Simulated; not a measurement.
# SnO2: a test of stability by relaxation, part 4 of 4

This session takes SnO2 and sets out to disturb the structure and relax it again.

DFT r2SCAN, scalar-relativistic, plane waves, PAW. The steps go on from the part before.

**10. Single point of the disturbed structure**

The input, input.yaml:

```yaml
crystal:
  lattice:
    - [4.7598181014, 0.0, 0.0]
    - [0.0, 4.7600576247, 0.0]
    - [0.0, 0.0, 3.2007107602]
  atoms:
    - { symbol: Sn, position: [0.5701265438, 0.584864774, 0.5167390457] }
    - { symbol: Sn, position: [0.0050452231, 0.0139000057, 0.0144435733] }
    - { symbol: O, position: [0.2814422228, 0.385714595, 0.2246792401] }
    - { symbol: O, position: [0.7820033774, 0.1229225163, 0.3704509372] }
    - { symbol: O, position: [0.1286682675, 0.6452505567, 0.4217052867] }
    - { symbol: O, position: [0.7327143654, 0.7473475522, -0.048018083] }
basis:
  ecutwfc: 500
kpoints:
  mp_grid: { grid: [6, 6, 8] }
hamiltonian:
  xc: r2scan
scf:
  occupations: { method: gaussian, width: 0.05 }
output:
  forces: true
  stress: true
  eigenvalues: true
  write_density: true
  write_potential: true
  elf: true
  volumetric_format: npy
```

The run is started by

```console
$ dft run input.yaml --threads 1 --pin off --max-ram 2560MiB --backend cpu --events-out ev --progress --plain --runs-dir out
```

The program printed:

```text
Warning: RAYON_NUM_THREADS=1 ignored (pool sized by the plan → 1); use --threads N
Engine: dft, aarch64-unknown-linux-gnu
Pseudopotentials: kind: paw
Pseudopotential: Sn, paw, valence charge 14, recommended cutoff 500 eV (meta_gga), Sn.paw
Pseudopotential: O, paw, valence charge 6, recommended cutoff 500 eV (meta_gga), O.paw
Functional definition: r2SCAN
  parameter k0 = 0.174
  parameter k1 = 0.065
  parameter a1 = 4.9479
  exchange = r2scan_x(k0 = k0, k1 = k1, a1 = a1)
  correlation = r2scan_c
Crystal: 6 atoms, lattice volume = 72.519 Å³
Basis set: ecut = 500 eV, 1867 PW (Γ), exchange–correlation on 144×144×96 points (64 copies of the dense FFT grid, shifted against one another)
Bands: 32, of which v1, the nominal top of the filled ones, is band 26 counted from 1 (25 counted from 0)
Symmetry: 1 space group operations
Space group: P1 (ITA 1), of the structure as read, at distance tolerance 4.2e-5 Å
k-points: 148 of 288 (time reversal used)
Non-local potential: Sn, projectors of the file, l = 0: 2, l = 1: 2, l = 2: 2, l = 3: 2
Non-local potential: O, projectors of the file, l = 0: 2, l = 1: 2, l = 2: 1
PAW form: soft (Blöchl's): semilocal exchange-correlation on the pseudo side does not see the compensation charge
PAW frozen core: Sn, regenerated for the run's functional (the file was generated under x = pbe(κ = 0.804, μ = 0.2195149727645171), c = pbe(β = 0.06672455060314922))
PAW frozen core: O, regenerated for the run's functional (the file was generated under x = pbe(κ = 0.804, μ = 0.2195149727645171), c = pbe(β = 0.06672455060314922))
PAW one-centre angular grid: Sn, 590 points (default); XC on 249 of its mesh's 2787 points in the sphere
PAW one-centre angular grid: O, 302 points (default); XC on 160 Gauss nodes
Initial density: superposition of atomic densities (neutral atoms: chi_scale 0, normalization atom), corrected by the library's trained network
Initial wavefunctions: pseudopotential atomic-orbital guess
Functional: x = r2scan, c = r2scan; τ floored in thin density (d = 2e-4 eV/Å³)
SCF iter   1: F=—  HF=-14340.929236 eV  |F-HF|=—  |Δ(HF+E_count)|=         —  Δρ=1.66e-2  dr2=2.71e-1  dr2_τ=4.03e-1  ethr=1.77e-3  ⟨swp⟩=6.7  Hψ=21975  notcnv=0
preconditioner: auto → Resta (q_TF=auto, 2.581 Å⁻¹)  ε∞=3.6  [insulator: Δε(μ)=0.198 eV  Ē_g=19.331 eV  σ=0.050 eV  W_gap=0.99  n_scr=18 (ndim 8)  ℏωp=31.4 eV  f_vac=0.023  D(μ)=0.01/eV (n_scr^D=0)  ε∞_Penn≈3.6]
SCF iter   2: F=—  HF=-14341.032275 eV  |F-HF|=—  |Δ(HF+E_count)|=   1.03e-1  Δρ=9.31e-3  dr2=5.40e-2  dr2_τ=4.90e-3  ethr=5.22e-4  ⟨swp⟩=3.0  Hψ=10196  notcnv=0  defer=195
SCF iter   3: F=—  HF=-14341.028650 eV  |F-HF|=—  |Δ(HF+E_count)|=   3.63e-3  Δρ=4.88e-3  dr2=1.57e-2  dr2_τ=2.25e-3  ethr=1.04e-4  ⟨swp⟩=2.0  Hψ=6665  notcnv=0  defer=195
SCF iter   4: F=—  HF=-14341.027026 eV  |F-HF|=—  |Δ(HF+E_count)|=   1.62e-3  Δρ=1.35e-3  dr2=1.06e-3  dr2_τ=1.28e-4  ethr=3.02e-5  ⟨swp⟩=2.1  Hψ=6478  notcnv=0  defer=195
SCF iter   5: F=—  HF=-14341.027079 eV  |F-HF|=—  |Δ(HF+E_count)|=   5.30e-5  Δρ=5.61e-4  dr2=2.06e-4  dr2_τ=3.22e-5  ethr=2.03e-6  ⟨swp⟩=2.1  Hψ=6503  notcnv=0  defer=195
SCF iter   6: F=—  HF=-14341.027087 eV  |F-HF|=—  |Δ(HF+E_count)|=   7.90e-6  Δρ=1.96e-4  dr2=2.51e-5  dr2_τ=2.19e-6  ethr=3.97e-7  ⟨swp⟩=2.0  Hψ=6255  notcnv=0  defer=195
SCF iter   7: F=—  HF=-14341.027098 eV  |F-HF|=—  |Δ(HF+E_count)|=   1.06e-5  Δρ=1.23e-4  dr2=9.51e-6  dr2_τ=1.36e-6  ethr=4.82e-8  ⟨swp⟩=2.1  Hψ=6816  notcnv=0  defer=195
SCF iter   8: F=—  HF=-14341.027097 eV  |F-HF|=—  |Δ(HF+E_count)|=   5.76e-7  Δρ=2.78e-5  dr2=5.27e-7  dr2_τ=3.02e-8  ethr=1.83e-8  ⟨swp⟩=2.0  Hψ=5951  notcnv=0  defer=195
SCF iter   9: F=—  HF=-14341.027097 eV  |F-HF|=—  |Δ(HF+E_count)|=   3.12e-7  Δρ=1.36e-5  dr2=1.14e-7  dr2_τ=1.32e-8  ethr=1.92e-10  ⟨swp⟩=16.7  Hψ=39165  notcnv=0
```

Wall time 92 s (1 thread of Arm Neoverse V1, shared host).

The run hit its time limit, so its numbers aren't used.

**11. Summary of results**

This closing draws on all 4 parts. Changes of volume or cell count from the first structure of part 1.

```
                                                                           quantity                                            value
                  cost of the disturbance (test of stability by relaxation, step 3)                                    25.4 meV/atom
end of the relaxation, from the reference (test of stability by relaxation, step 3)                                    +0.0 meV/atom
                        final space group (test of stability by relaxation, step 3)  P4_2/mnm (tolerance 0.05 Å; reference P4_2/mnm)
                            volume change (test of stability by relaxation, step 3)                                          +0.01 %
                  cost of the disturbance (test of stability by relaxation, step 6)                                    65.2 meV/atom
end of the relaxation, from the reference (test of stability by relaxation, step 6)                                    +0.0 meV/atom
                        final space group (test of stability by relaxation, step 6)  P4_2/mnm (tolerance 0.05 Å; reference P4_2/mnm)
                            volume change (test of stability by relaxation, step 6)                                          +0.02 %
```

Test of stability by relaxation, step 3: it comes back to the reference (within 1.5 meV/atom), so the structure resists this disturbance. Test of stability by relaxation, step 6: it comes back to the reference (within 1.5 meV/atom), so the structure resists this disturbance. Test of stability by relaxation, step 9: this part did not finish, so it gives no result.
